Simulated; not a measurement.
# PRu2: one candidate structure, part 3 of 4

Aim: relax PRu2 from this start, structure listed in a database for this formula (Pnma, No. 62), and see where it ends.

DFT PBE, scalar-relativistic, plane waves, PAW. Earlier steps stand in the parts before.

## (4) The relaxation

Contents of input.yaml:

```yaml
crystal:
  lattice:
    - [5.8721726577, 0.0, 0.0]
    - [0.0, 3.8866300593, 0.0]
    - [0.0, 0.0, 7.028971389]
  atoms:
    - { symbol: P, position: [0.7504655568, 0.25, 0.6103741235] }
    - { symbol: P, position: [0.2495344432, 0.75, 0.3896258765] }
    - { symbol: P, position: [0.2504655568, 0.25, 0.8896258765] }
    - { symbol: P, position: [0.7495344432, 0.75, 0.1103741235] }
    - { symbol: Ru, position: [0.0131824219, 0.75, 0.651423029] }
    - { symbol: Ru, position: [0.9868175781, 0.25, 0.348576971] }
    - { symbol: Ru, position: [0.5131824219, 0.75, 0.848576971] }
    - { symbol: Ru, position: [0.4868175781, 0.25, 0.151423029] }
    - { symbol: Ru, position: [0.3617108116, 0.25, 0.5791598988] }
    - { symbol: Ru, position: [0.6382891884, 0.75, 0.4208401012] }
    - { symbol: Ru, position: [0.8617108116, 0.25, 0.9208401012] }
    - { symbol: Ru, position: [0.1382891884, 0.75, 0.0791598988] }
basis:
  ecutwfc: 420
kpoints:
  mp_grid: { grid: [6, 10, 6] }
hamiltonian:
  xc: pbe
scf:
  occupations: { method: gaussian, width: 0.1 }
output:
  forces: true
  stress: true
  eigenvalues: true
relax:
  adjacent_minimum: "off"
  f_tol: 0.01
  max_steps: 80
  cell: { stress_tol: 0.05 }
```

Launch:

```bash
dft run input.yaml --threads 1 --pin off --max-ram 2560MiB --backend cpu --events-out ev --progress --plain --runs-dir out
```

What it wrote:

```text
Warning: RAYON_NUM_THREADS=1 ignored (pool sized by the plan → 1); use --threads N
Engine: dft, aarch64-unknown-linux-gnu
Pseudopotentials: kind: paw
Pseudopotential: P, paw, valence charge 5, recommended cutoff 420 eV (normal), P.paw
Pseudopotential: Ru, paw, valence charge 16, recommended cutoff 420 eV (normal), Ru.paw
Functional definition: PBE
  parameter kappa = 0.804
  parameter beta = 0.06672455060314922
  exchange = pbe_x(kappa = kappa, mu = beta*pi^2/3)
  correlation = pbe_c(beta = beta)
Crystal: 12 atoms, lattice volume = 160.422 Å³
Basis set: ecut = 420 eV, 3157 PW (Γ), exchange–correlation on 80×54×96 points (8 copies of the dense FFT grid, shifted against one another)
Bands: 89, of which v1, the nominal top of the filled ones, is band 74 counted from 1 (73 counted from 0)
Symmetry: 8 space group operations
Space group: Pnma (ITA 62), of the structure as read, at distance tolerance 5.4e-5 Å
k-points: 96 of 360
Non-local potential: P, projectors of the file, l = 0: 2, l = 1: 2, l = 2: 2
Non-local potential: Ru, projectors of the file, l = 0: 3, l = 1: 2, l = 2: 2, l = 3: 1
PAW form: soft (Blöchl's): semilocal exchange-correlation on the pseudo side does not see the compensation charge
PAW one-centre angular grid: P, 110 points (default); XC on 64 Gauss nodes
PAW one-centre angular grid: Ru, 590 points (default); XC on 64 Gauss nodes
Initial density: superposition of atomic densities (neutral atoms: chi_scale 0, normalization atom), corrected by the library's trained network
Initial wavefunctions: pseudopotential atomic-orbital guess
Functional: x = pbe(κ = 0.804, μ = 0.2195149727645171), c = pbe(β = 0.06672455060314922)
SCF iter   1: F=—  HF=-50057.139263 eV  |F-HF|=—  |Δ(HF+E_count)|=         —  Δρ=1.20e-2  dr2=7.34e-2  ethr=1.77e-3  ⟨swp⟩=5.5  Hψ=30018  notcnv=0  defer=12
preconditioner: auto → Kerker (q_TF=auto, 2.692 Å⁻¹)  [metal: Δε(μ)=0.007 eV  Ē_g=6.410 eV  σ=0.100 eV  W_gap=0.04  n_scr=56 (ndim 8)  ℏωp=26.9 eV  f_vac=0.000  D(μ)=9.88/eV (n_scr^D=100)]
SCF iter   2: F=—  HF=-50057.136145 eV  |F-HF|=—  |Δ(HF+E_count)|=   3.12e-3  Δρ=6.51e-3  dr2=2.60e-2  ethr=4.96e-5  ⟨swp⟩=1.4  Hψ=9942  notcnv=0  defer=20
SCF iter   3: F=—  HF=-50057.134503 eV  |F-HF|=—  |Δ(HF+E_count)|=   1.64e-3  Δρ=5.56e-4  dr2=3.51e-4  ethr=1.75e-5  ⟨swp⟩=2.6  Hψ=14092  notcnv=0  defer=20
SCF iter   4: F=—  HF=-50057.134488 eV  |F-HF|=—  |Δ(HF+E_count)|=   1.57e-5  Δρ=1.33e-4  dr2=5.52e-5  ethr=2.37e-7  ⟨swp⟩=2.1  Hψ=14484  notcnv=0  defer=20
SCF iter   5: F=—  HF=-50057.134391 eV  |F-HF|=—  |Δ(HF+E_count)|=   9.63e-5  Δρ=3.40e-5  dr2=2.58e-6  ethr=3.73e-8  ⟨swp⟩=2.4  Hψ=12352  notcnv=0  defer=20
SCF iter   6: F=—  HF=-50057.134391 eV  |F-HF|=—  |Δ(HF+E_count)|=   3.64e-7  Δρ=8.49e-6  dr2=1.88e-7  ethr=1.74e-9  ⟨swp⟩=2.4  Hψ=12031  notcnv=0  defer=20
SCF iter   7: F=-50057.134391 eV  HF=-50057.134391 eV  |F-HF|=3.74e-9  |Δ(HF+E_count)|=   1.69e-8  Δρ=2.20e-6  dr2=9.42e-9  ethr=6.76e-11  ⟨swp⟩=8.7  Hψ=32215  notcnv=0
SCF 1 converged in 7 iterations: F = -50057.134391 eV  dr2 = 9.42e-9
relax step   1: F+E_penalty+E_count = -50057.13439082 eV  Δ(F+E_penalty+E_count) = +0.000e0 eV  max|allowed force component| = 5.501e-2 eV/Å  Δτ_max = 0.0000 Å  P = -0.034 GPa  Ω = 160.422 Å³  (7 SCF iters, dr2 threshold 1.00e-7 eV, accepted)
Crystal: 12 atoms, lattice volume = 160.151 Å³
Initial density: handed on by an earlier stage of this run
Initial wavefunctions: those handed on with the density
iter 1 solved again at ethr=5.15e-7 eV; its pass at ethr=3.10e-3 eV (dr2=7.62e-4 eV) is discarded
SCF iter   1: F=—  HF=-50057.135637 eV  |F-HF|=—  |Δ(HF+E_count)|=         —  Δρ=1.09e-3  dr2=7.91e-4  ethr=5.15e-7  ⟨swp⟩=2.0  Hψ=33590  notcnv=0
preconditioner: auto → Kerker (q_TF=auto, 2.693 Å⁻¹)  [metal: Δε(μ)=0.013 eV  Ē_g=6.414 eV  σ=0.100 eV  W_gap=0.07  n_scr=56 (ndim 8)  ℏωp=26.9 eV  f_vac=0.000  D(μ)=10.31/eV (n_scr^D=108)]
SCF iter   2: F=—  HF=-50057.135516 eV  |F-HF|=—  |Δ(HF+E_count)|=   1.21e-4  Δρ=5.97e-4  dr2=2.86e-4  ethr=5.15e-7  ⟨swp⟩=1.0  Hψ=8544  notcnv=0
SCF iter   3: F=—  HF=-50057.135452 eV  |F-HF|=—  |Δ(HF+E_count)|=   6.40e-5  Δρ=7.79e-5  dr2=1.44e-5  ethr=1.93e-7  ⟨swp⟩=2.1  Hψ=12497  notcnv=0
SCF iter   4: F=—  HF=-50057.135330 eV  |F-HF|=—  |Δ(HF+E_count)|=   1.23e-4  Δρ=1.97e-5  dr2=7.64e-7  ethr=9.71e-9  ⟨swp⟩=2.0  Hψ=12083  notcnv=0
iter 5 did not close the SCF: its close was put off for the readings that it lacked (scf_convergence_deferred on its scf_iter line)
SCF iter   5: F=-50057.135330 eV  HF=-50057.135330 eV  |F-HF|=2.38e-8  |Δ(HF+E_count)|=   1.12e-7  Δρ=4.29e-6  dr2=4.08e-8  ethr=5.16e-10  ⟨swp⟩=2.2  Hψ=12297  notcnv=0
SCF iter   6: F=-50057.135330 eV  HF=-50057.135330 eV  |F-HF|=1.42e-9  |Δ(HF+E_count)|=   8.72e-9  Δρ=1.28e-6  dr2=2.94e-9  ethr=2.76e-11  ⟨swp⟩=1.2  Hψ=24900  notcnv=0
SCF 2 converged in 6 iterations: F = -50057.135330 eV  dr2 = 2.94e-9
relax step   2: F+E_penalty+E_count = -50057.13532962 eV  Δ(F+E_penalty+E_count) = -9.388e-4 eV  max|allowed force component| = 1.769e-2 eV/Å  Δτ_max = 0.0080 Å  P = +0.169 GPa  Ω = 160.151 Å³  energy of the carried Pulay correction = +1.069e-4 eV  (6 SCF iters, dr2 threshold 1.89e-7 eV, accepted)
Crystal: 12 atoms, lattice volume = 160.283 Å³
iter 1 solved again at ethr=6.55e-8 eV; its pass at ethr=3.10e-3 eV (dr2=9.70e-5 eV) is discarded
SCF iter   1: F=—  HF=-50057.135912 eV  |F-HF|=—  |Δ(HF+E_count)|=         —  Δρ=2.69e-4  dr2=7.98e-5  ethr=6.55e-8  ⟨swp⟩=3.0  Hψ=36184  notcnv=0
preconditioner: auto → Kerker (q_TF=auto, 2.692 Å⁻¹)  [metal: Δε(μ)=0.010 eV  Ē_g=6.406 eV  σ=0.100 eV  W_gap=0.06  n_scr=56 (ndim 8)  ℏωp=26.9 eV  f_vac=0.000  D(μ)=10.36/eV (n_scr^D=108)]
SCF iter   2: F=—  HF=-50057.135788 eV  |F-HF|=—  |Δ(HF+E_count)|=   1.24e-4  Δρ=1.47e-4  dr2=2.54e-5  ethr=5.39e-8  ⟨swp⟩=1.0  Hψ=8544  notcnv=0
SCF iter   3: F=—  HF=-50057.135783 eV  |F-HF|=—  |Δ(HF+E_count)|=   5.49e-6  Δρ=2.05e-5  dr2=6.23e-7  ethr=1.72e-8  ⟨swp⟩=2.3  Hψ=12315  notcnv=0
iter 4 did not close the SCF: its close was put off for the readings that it lacked (scf_convergence_deferred on its scf_iter line)
SCF iter   4: F=-50057.135783 eV  HF=-50057.135783 eV  |F-HF|=1.33e-8  |Δ(HF+E_count)|=   1.10e-7  Δρ=4.31e-6  dr2=3.41e-8  ethr=4.21e-10  ⟨swp⟩=2.2  Hψ=12707  notcnv=0
iter 5 did not close the SCF: its close was put off for the readings that it lacked (scf_convergence_deferred on its scf_iter line)
SCF iter   5: F=-50057.135783 eV  HF=-50057.135783 eV  |F-HF|=1.40e-9  |Δ(HF+E_count)|=   4.29e-9  Δρ=1.25e-6  dr2=3.22e-9  ethr=2.30e-11  ⟨swp⟩=2.6  Hψ=13335  notcnv=0
SCF iter   6: F=-50057.135783 eV  HF=-50057.135783 eV  |F-HF|=7.28e-11  |Δ(HF+E_count)|=  5.97e-10  Δρ=3.13e-7  dr2=1.32e-10  ethr=2.18e-12  ⟨swp⟩=1.9  Hψ=21953  notcnv=0
SCF 3 converged in 6 iterations: F = -50057.135783 eV  dr2 = 1.32e-10
relax step   3: F+E_penalty+E_count = -50057.13578261 eV  Δ(F+E_penalty+E_count) = -4.530e-4 eV  max|allowed force component| = 1.286e-2 eV/Å  Δτ_max = 0.0013 Å  P = -0.073 GPa  Ω = 160.283 Å³  energy of the carried Pulay correction = +5.493e-5 eV  (6 SCF iters, dr2 threshold 5.62e-7 eV, accepted)
[... 12 lines left out ...]
relax step   4: F+E_penalty+E_count = -50057.13611389 eV  Δ(F+E_penalty+E_count) = -3.313e-4 eV  max|allowed force component| = 1.343e-2 eV/Å  Δτ_max = 0.0040 Å  P = -0.011 GPa  Ω = 160.216 Å³  energy of the carried Pulay correction = +8.110e-5 eV  (6 SCF iters, dr2 threshold 4.21e-8 eV, accepted)
[... 12 lines left out ...]
relax step   5: F+E_penalty+E_count = -50057.13613195 eV  Δ(F+E_penalty+E_count) = -1.806e-5 eV  max|allowed force component| = 7.003e-3 eV/Å  Δτ_max = 0.0011 Å  P = -0.012 GPa  Ω = 160.213 Å³  energy of the carried Pulay correction = +8.228e-5 eV  (6 SCF iters, dr2 threshold 2.00e-8 eV, accepted)
Initial wavefunctions: pseudopotential atomic-orbital guess (no wavefunctions were taken with the density)
iter 1 solved again at ethr=1.32e-7 eV; its pass at ethr=3.10e-3 eV (dr2=1.96e-4 eV) is discarded
SCF iter   1: F=—  HF=-50057.136173 eV  |F-HF|=—  |Δ(HF+E_count)|=         —  Δρ=7.39e-6  dr2=1.48e-8  ethr=1.32e-7  ⟨swp⟩=3.0  Hψ=54190  notcnv=0
eigensolver tolerance schedule: the retry pair's looser diagonalisation over-reported the residual by 13223.57 of it (diagonalisation noise at 1.29 of the residual, at the tolerance the schedule requests for it); recorded, not acted on — ethr = c·dr2/N_el stays at c = 1.0e-1
SCF iter   2: F=—  HF=-50057.136064 eV  |F-HF|=—  |Δ(HF+E_count)|=   1.09e-4  Δρ=3.40e-6  dr2=2.45e-9  ethr=1.00e-11  ⟨swp⟩=3.0  Hψ=20309  notcnv=0
SCF iter   3: F=—  HF=-50057.136064 eV  |F-HF|=—  |Δ(HF+E_count)|=   5.53e-9  Δρ=9.69e-7  dr2=2.04e-10  ethr=1.65e-12  ⟨swp⟩=2.8  Hψ=15770  notcnv=0
iter 4 did not close the SCF: its close was put off for the readings that it lacked (scf_convergence_deferred on its scf_iter line)
SCF iter   4: F=-50057.136064 eV  HF=-50057.136064 eV  |F-HF|=1.46e-11  |Δ(HF+E_count)|=  5.97e-10  Δρ=1.47e-7  dr2=9.76e-12  ethr=1.00e-12  ⟨swp⟩=1.0  Hψ=8544  notcnv=0
iter 5 did not close the SCF: its close was put off for the readings that it lacked (scf_convergence_deferred on its scf_iter line)
SCF iter   5: F=-50057.136064 eV  HF=-50057.136064 eV  |F-HF|=7.28e-12  |Δ(HF+E_count)|=  1.46e-11  Δρ=2.04e-8  dr2=1.99e-13  ethr=1.00e-12  ⟨swp⟩=1.0  Hψ=8544  notcnv=0
iter 6 did not close the SCF: its close was put off for the readings that it lacked (scf_convergence_deferred on its scf_iter line)
SCF iter   6: F=-50057.136064 eV  HF=-50057.136064 eV  |F-HF|=1.46e-11  |Δ(HF+E_count)|=    0.00e0  Δρ=3.23e-9  dr2=8.12e-15  ethr=1.00e-12  ⟨swp⟩=1.0  Hψ=8544  notcnv=0
iter 7 did not close the SCF: its close was put off for the readings that it lacked (scf_convergence_deferred on its scf_iter line)
SCF iter   7: F=-50057.136064 eV  HF=-50057.136064 eV  |F-HF|=1.46e-11  |Δ(HF+E_count)|=    0.00e0  Δρ=9.22e-10  dr2=9.97e-16  ethr=1.00e-12  ⟨swp⟩=1.0  Hψ=8544  notcnv=0
SCF iter   8: F=-50057.136064 eV  HF=-50057.136064 eV  |F-HF|=0.00e0  |Δ(HF+E_count)|=    0.00e0  Δρ=4.72e-10  dr2=1.54e-16  ethr=1.00e-12  ⟨swp⟩=1.6  Hψ=17645  notcnv=0
SCF 6 converged in 8 iterations: F = -50057.136064 eV  dr2 = 1.54e-16
relax step   6: F+E_penalty+E_count = -50057.13606373 eV  Δ(F+E_penalty+E_count) = +6.822e-5 eV  max|allowed force component| = 7.007e-3 eV/Å  Δτ_max = 0.0000 Å  P = -0.012 GPa  Ω = 160.213 Å³  stress off target by 3.77e-2 GPa  SCF on the basis re-selected at this cell (its energy is not comparable with the rows above)  (8 SCF iters)
basis re-selected at this cell: Δ(F+E_penalty+E_count) = +6.822e-5 eV, ΔP = +0.000 GPa vs the last step (what re-selecting the basis moved, of the pressure what is left beyond the Pulay correction that the steps carried, after the strain that the cell walked since its last selection, with what the two solves' SCF thresholds leave and, on support functions, any second-order correction that the steps lacked; it is no measure of the basis error at this ecutwfc). This SCF's stress stands 3.77e-2 GPa from its target on what of the cell is left free (relax.cell.stress_tol is 5.00e-2 GPa) and its largest allowed force component is 7.01e-3 eV/Å (relax.f_tol is 1.00e-2 eV/Å): within both
SCF converged after 8 iterations
Free energy (F): -50057.136064 eV
Harris-Foulkes:  -50057.136064 eV  (|F-HF|=0.00e0)
Internal energy: -50057.083373 eV  (E = F + TS)
E sigma→0 (E₀):  -50057.109718 eV
Entropy (-TS):   -0.052691 eV (-4.391 meV/atom)
Fermi energy:    20.158962 eV
--- Per-component energies (eV) ---
  E_band       = -601.295815
  E_kinetic    = 4433.126792
  E_local      = -12140.456286  (includes V_loc(G=0)·N_el)
  E_nonlocal   = 2885.583186
  E_hartree    = 4101.785801
  E_xc         = -1781.251222
  E_vxc        = -2171.736086  (∫ρ·V_xc dr)
  E_paw        = -29968.978924  (= ΣΔE_a)
  E_vpaw       = -1811.383620  (= ΣTr[D̂ρ^β])
  E_aug_tail   = -0.001401  (compensation charges beyond the density's cutoff)
  E_ewald      = -17586.891317
  E_smearing   = -0.052691  (= −TS)
  E_closure    = 0.000000  (closes the sum)
  Σ components = -50057.136064   (vs F -50057.136064, Δ=0.00e0)
--- Forces (eV/Å), atoms counted from 1 ---
  atom   1  P      0.00296103     0.00000000     0.00090967
  atom   2  P     -0.00296103     0.00000000    -0.00090967
  atom   3  P      0.00296103     0.00000000    -0.00090967
  atom   4  P     -0.00296103     0.00000000     0.00090967
  atom   5  Ru    -0.00028421     0.00000000    -0.00299360
  atom   6  Ru     0.00028421    -0.00000000     0.00299360
  atom   7  Ru    -0.00028421    -0.00000000     0.00299360
  atom   8  Ru     0.00028421    -0.00000000    -0.00299360
  atom   9  Ru     0.00241194     0.00000000    -0.00700721
  atom  10  Ru    -0.00241194     0.00000000     0.00700721
  atom  11  Ru     0.00241194     0.00000000     0.00700721
  atom  12  Ru    -0.00241194     0.00000000    -0.00700721
  max |Σ_I F_I| component: 6.33e-17 eV/Å
--- Stress (GPa, compression-positive) ---
       -0.014108       0.000000       0.000000
        0.000000      -0.037711       0.000000
        0.000000       0.000000       0.015425
  P = ⅓ Tr σ = -0.0121 GPa (-0.121 kbar)
--- Band table (eV; the first three rows and the last of 96) ---
  k-point 0: bands = ["-52.7235", "-52.7035", "-52.6641", "-52.6623", "-52.6336", "-52.6187", "-52.6124", "-52.6091", "-22.9375", "-22.9334", "-22.9257", "-22.9080", "-22.8848", "-22.8549", "-22.8299", "-22.8213", "-22.7757", "-22.7328", "-22.7174", "-22.6934", "-22.6895", "-22.6867", "-22.6128", "-22.6051", "-22.5942", "-22.5898", "-22.5886", "-22.5766", "-22.5694", "-22.5150", "-22.4767", "-22.4767", "6.7136", "8.1053", "8.2306", "8.3563", "12.9729", "13.1215", "13.5083", "13.8095", "13.9451", "13.9506", "14.0224", "14.1080", "14.2165", "14.8193", "15.2117", "15.4362", "15.7667", "15.9291", "16.2174", "16.2302", "16.5877", "16.7364", "17.2092", "17.2545", "17.3246", "17.4296", "17.4895", "17.5236", "17.5838", "17.7804", "18.0868", "18.1110", "18.4339", "18.5734", "18.5784", "18.7077", "19.0580", "19.6649", "19.8688", "19.9123", "19.9192", "20.0254", "20.2163", "20.2824", "20.3434", "20.4762", "20.7872", "21.3090", "21.4976", "21.8929", "22.0319", "23.7413", "23.9352", "23.9516", "24.0435", "24.1291", "24.8819"]
  k-point 1: bands = ["-52.7223", "-52.7051", "-52.6641", "-52.6625", "-52.6324", "-52.6198", "-52.6121", "-52.6090", "-22.9461", "-22.9341", "-22.9243", "-22.9057", "-22.8796", "-22.8504", "-22.8305", "-22.8165", "-22.7875", "-22.7515", "-22.7018", "-22.6943", "-22.6848", "-22.6657", "-22.6225", "-22.6206", "-22.6062", "-22.5856", "-22.5768", "-22.5740", "-22.5607", "-22.5146", "-22.4815", "-22.4804", "6.7827", "7.9234", "8.3145", "8.3630", "13.0435", "13.1943", "13.4409", "13.7226", "13.8145", "13.9022", "14.0880", "14.1975", "14.2156", "15.0192", "15.3391", "15.4891", "15.5378", "15.9980", "16.0559", "16.1722", "16.6361", "16.7566", "16.8731", "17.1267", "17.3097", "17.5279", "17.6421", "17.6551", "17.7407", "17.7434", "17.7832", "18.0527", "18.5962", "18.6645", "18.6713", "18.8231", "18.9730", "19.6583", "19.7501", "19.8403", "19.8776", "20.0873", "20.1447", "20.3700", "20.4283", "20.6200", "20.9651", "21.1295", "21.7231", "21.7781", "21.9625", "23.5192", "23.8709", "24.0666", "24.1902", "24.3487", "24.6462"]
  k-point 2: bands = ["-52.7190", "-52.7090", "-52.6639", "-52.6630", "-52.6295", "-52.6224", "-52.6111", "-52.6093", "-22.9528", "-22.9461", "-22.9159", "-22.9065", "-22.8647", "-22.8414", "-22.8319", "-22.8137", "-22.8042", "-22.7712", "-22.6947", "-22.6782", "-22.6691", "-22.6517", "-22.6358", "-22.6314", "-22.6114", "-22.5873", "-22.5806", "-22.5773", "-22.5328", "-22.5123", "-22.4932", "-22.4915", "6.9798", "7.6119", "8.3714", "8.3776", "13.1785", "13.3131", "13.3664", "13.6699", "13.7652", "13.7961", "13.9694", "14.0857", "14.5766", "15.1893", "15.3601", "15.4789", "15.6924", "15.8166", "16.0259", "16.0484", "16.4329", "16.8049", "16.8615", "16.9025", "17.1472", "17.4543", "17.5907", "17.5944", "17.7932", "17.8322", "17.9599", "18.1038", "18.5398", "18.6664", "18.8003", "18.9662", "19.1868", "19.6498", "19.7089", "19.7695", "19.9324", "20.0474", "20.2712", "20.2719", "20.5728", "20.6471", "20.7992", "21.3196", "21.5946", "22.0880", "22.1338", "22.9746", "24.1209", "24.1532", "24.2281", "24.2722", "24.3999"]
  k-point 95: bands = ["-52.6838", "-52.6838", "-52.6838", "-52.6838", "-52.6225", "-52.6225", "-52.6225", "-52.6225", "-22.9308", "-22.9308", "-22.9308", "-22.9308", "-22.8904", "-22.8904", "-22.8904", "-22.8904", "-22.7624", "-22.7624", "-22.7624", "-22.7624", "-22.6283", "-22.6283", "-22.6283", "-22.6283", "-22.5556", "-22.5556", "-22.5556", "-22.5556", "-22.4989", "-22.4989", "-22.4989", "-22.4989", "8.2371", "8.2371", "8.2371", "8.2371", "13.0021", "13.0021", "13.0021", "13.0021", "14.4526", "14.4526", "14.4526", "14.4526", "15.0693", "15.0693", "15.0693", "15.0693", "16.4840", "16.4840", "16.4840", "16.4840", "16.6229", "16.6229", "16.6229", "16.6229", "17.1090", "17.1090", "17.1090", "17.1090", "17.9063", "17.9063", "17.9063", "17.9063", "18.5113", "18.5113", "18.5113", "18.5113", "18.8614", "18.8614", "18.8614", "18.8614", "20.1759", "20.1759", "20.1759", "20.1759", "20.5960", "20.5960", "20.5960", "20.5960", "22.8387", "22.8387", "22.8387", "22.8387", "23.4968", "23.4968", "23.4968", "23.4968", "25.5861"]
--- Relaxed structure (5 steps of the walk, 5 accepted, 1 SCFs on fresh bases) ---
  F+E_penalty+E_count = -50057.13606373 eV   max|allowed force component| = 7.007e-3 eV/Å   (the final SCF, on the basis selected at the relaxed cell)
  cell:  # Å, volume = 160.2135 Å³
    - [5.879831750024506, 0.0, 0.0]
    - [0.0, 3.8854950472114638, 0.0]
    - [0.0, 0.0, 7.0127401862695535]
  atoms:
    - { symbol: P, position: [0.749694700630215, 0.25, 0.6104539759868188] }
    - { symbol: P, position: [0.25030529936978496, 0.7500000000000001, 0.3895460240131811] }
    - { symbol: P, position: [0.24969470063021498, 0.25, 0.8895460240131812] }
    - { symbol: P, position: [0.7503052993697849, 0.7500000000000001, 0.11045397598681889] }
    - { symbol: Ru, position: [0.014151519967537707, 0.7500000000000001, 0.6524138415279703] }
    - { symbol: Ru, position: [0.9858484800324624, 0.25, 0.3475861584720299] }
    - { symbol: Ru, position: [0.5141515199675377, 0.7500000000000001, 0.8475861584720298] }
    - { symbol: Ru, position: [0.4858484800324622, 0.25, 0.15241384152797016] }
    - { symbol: Ru, position: [0.3608469367043108, 0.25, 0.578254188503133] }
    - { symbol: Ru, position: [0.6391530632956892, 0.7500000000000001, 0.42174581149686696] }
    - { symbol: Ru, position: [0.8608469367043109, 0.25, 0.9217458114968671] }
    - { symbol: Ru, position: [0.13915306329568916, 0.7500000000000001, 0.07825418850313305] }
```

Run time: 9.2 min. Hardware: 1 thread of Arm Neoverse V2, shared host; peak memory 1.1 GiB.

The steps of the relaxation:

| step | E - E(step 1) (eV/cell) | largest force component (eV/Å) | pressure (GPa) | volume (Å³) |
| --- | --- | --- | --- | --- |
| 1 | 0.0000 | 0.0550 | -0.03 | 160.42 |
| 2 | -0.0009 | 0.0177 | 0.17 | 160.15 |
| 3 | -0.0014 | 0.0129 | -0.07 | 160.28 |
| 4 | -0.0017 | 0.0134 | -0.01 | 160.22 |
| 5 | -0.0017 | 0.0070 | -0.01 | 160.21 |
| 6 | -0.0017 | 0.0070 | -0.01 | 160.21 |

Step 1 is the start. Step 6 repeats the geometry before it on a plane-wave basis chosen anew for that cell, so its energy need not be comparable with the rows above.

|  | before | after | change |
| --- | --- | --- | --- |
| a (Å) | 5.872 | 5.880 | +0.1 % |
| b (Å) | 3.887 | 3.885 | 0.0 % |
| c (Å) | 7.029 | 7.013 | -0.2 % |
| volume (Å³/atom) | 13.37 | 13.35 | -0.1 % |
| shortest distance (Å) | 2.278 | 2.279 | 0.0 % |
| space group (0.01 Å) | Pnma | Pnma | same |

The run keeps the 8 symmetry operations of the start, so it could not have lowered the symmetry.

(Continued in part 4 of 4.)
